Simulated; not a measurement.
# Ionisation of Sn: one atom, several choices of functional

How much does the choice of functional matter for taking an electron from Sn? Both Sn ([Kr] 4d10 5s2 5p2) and Sn⁺ ([Kr] 4d10 5s2 5p1) are run for each choice.

Method: non-relativistic Kohn-Sham, spin-unpolarised, spherical densities, point nucleus. Code: a radial shooting solver on a logarithmic mesh, Libxc functionals.

## Step 1: The atom as given

| Property | Result |
| --- | --- |
| element | tin (Z = 50) |
| charge | 0 |
| electrons | 50 |
| configuration | [Kr] 4d10 5s2 5p2 |
| ion | Sn⁺, [Kr] 4d10 5s2 5p1 |
| choices | TPSS; AM05; OLYP; Wu-Cohen GGA; LDA (Slater exchange, Perdew-Wang correlation); revPBE; exchange-only r2SCAN; revTPSS |

Outer shells as boxes (Hund's rule):

Sn
```
[Kr] core
4d [↑↓][↑↓][↑↓][↑↓][↑↓]
5s [↑↓]
5p [↑ ][↑ ][  ]
```

Sn⁺
```
[Kr] core
4d [↑↓][↑↓][↑↓][↑↓][↑↓]
5s [↑↓]
5p [↑ ][  ][  ]
```

## Step 2: TPSS: Sn

The run's settings:

```text
Z 50
configuration [Kr] 4d10 5s2 5p2
relativity non-relativistic
functional tpss,tpss
spin unpolarised
nucleus point
```

## Step 3: TPSS: Sn⁺

The run's settings:

```text
Z 50
configuration [Kr] 4d10 5s2 5p1
relativity non-relativistic
functional tpss,tpss
spin unpolarised
nucleus point
```

## Step 4: AM05: Sn

The run's settings:

```text
Z 50
configuration [Kr] 4d10 5s2 5p2
relativity non-relativistic
functional am05,am05
spin unpolarised
nucleus point
```

## Step 5: AM05: Sn⁺

The run's settings:

```text
Z 50
configuration [Kr] 4d10 5s2 5p1
relativity non-relativistic
functional am05,am05
spin unpolarised
nucleus point
```

## Step 6: OLYP: Sn

The run's settings:

```text
Z 50
configuration [Kr] 4d10 5s2 5p2
relativity non-relativistic
functional optx,lyp
spin unpolarised
nucleus point
```

## Step 7: OLYP: Sn⁺

The run's settings:

```text
Z 50
configuration [Kr] 4d10 5s2 5p1
relativity non-relativistic
functional optx,lyp
spin unpolarised
nucleus point
```

## Step 8: Wu-Cohen GGA: Sn

The run's settings:

```text
Z 50
configuration [Kr] 4d10 5s2 5p2
relativity non-relativistic
functional wc,pbe
spin unpolarised
nucleus point
```

## Step 9: Wu-Cohen GGA: Sn⁺

The run's settings:

```text
Z 50
configuration [Kr] 4d10 5s2 5p1
relativity non-relativistic
functional wc,pbe
spin unpolarised
nucleus point
```

## Step 10: LDA (Slater exchange, Perdew-Wang correlation): Sn

The run's settings:

```text
Z 50
configuration [Kr] 4d10 5s2 5p2
relativity non-relativistic
functional lda,pw
spin unpolarised
nucleus point
```

## Step 11: LDA (Slater exchange, Perdew-Wang correlation): Sn⁺

The run's settings:

```text
Z 50
configuration [Kr] 4d10 5s2 5p1
relativity non-relativistic
functional lda,pw
spin unpolarised
nucleus point
```

## Step 12: revPBE: Sn

The run's settings:

```text
Z 50
configuration [Kr] 4d10 5s2 5p2
relativity non-relativistic
functional pbe_r,pbe
spin unpolarised
nucleus point
```

## Step 13: revPBE: Sn⁺

The run's settings:

```text
Z 50
configuration [Kr] 4d10 5s2 5p1
relativity non-relativistic
functional pbe_r,pbe
spin unpolarised
nucleus point
```

## Step 14: exchange-only r2SCAN: Sn

The run's settings:

```text
Z 50
configuration [Kr] 4d10 5s2 5p2
relativity non-relativistic
functional r2scan,
spin unpolarised
nucleus point
```

## Step 15: exchange-only r2SCAN: Sn⁺

The run's settings:

```text
Z 50
configuration [Kr] 4d10 5s2 5p1
relativity non-relativistic
functional r2scan,
spin unpolarised
nucleus point
```

## Step 16: revTPSS: Sn

The run's settings:

```text
Z 50
configuration [Kr] 4d10 5s2 5p2
relativity non-relativistic
functional revtpss,revtpss
spin unpolarised
nucleus point
```

## Step 17: revTPSS: Sn⁺

The run's settings:

```text
Z 50
configuration [Kr] 4d10 5s2 5p1
relativity non-relativistic
functional revtpss,revtpss
spin unpolarised
nucleus point
```

What does the calculation give? Wanted: for each run, functional; E(Sn); Δ-SCF; −ε(HOMO); <r> HOMO; error.

The runs gave:

```tsv
functional	E(Sn) (hartree)	Δ-SCF (eV)	−ε(HOMO) (eV)	<r> HOMO (bohr)	error (eV)
TPSS	-6025.07236	6.906	3.761	3.245	-0.44
AM05	-6020.12085	6.904	3.730	3.248	-0.44
OLYP	-6027.34060	6.673	3.531	3.297	-0.67
Wu-Cohen GGA	-6024.16368	6.968	3.782	3.231	-0.38
LDA (Slater exchange, Perdew-Wang correlation)	-6019.93288	7.141	3.931	3.236	-0.20
revPBE	-6025.06904	6.874	3.721	3.268	-0.47
exchange-only r2SCAN	-6022.70841	6.166	3.100	3.299	-1.18
revTPSS	-6024.10252	6.919	3.778	3.245	-0.42
```

In words: The NIST Atomic Spectra Database lists 7.344 eV (measured). The smallest miss is that of LDA (Slater exchange, Perdew-Wang correlation) (-0.20 eV), the largest that of exchange-only r2SCAN (-1.18 eV). The ionisation energies span 0.97 eV, the total energies of Sn 202 eV: most of the change in the total cancels in the difference. Relativity is left out here, which matters for elements this heavy. Spin polarisation and multiplet splitting are left out, so open shells lie too high by an amount that depends on their filling.

**Sources of the measured values.**

NIST Atomic Spectra Database reports: ionisation energy of Sn 7.34392 eV.

Run times: 16 timed runs behind this took 0.11 to 0.14 s of wall time each (median 0.13 s), on one thread (processor not recorded).
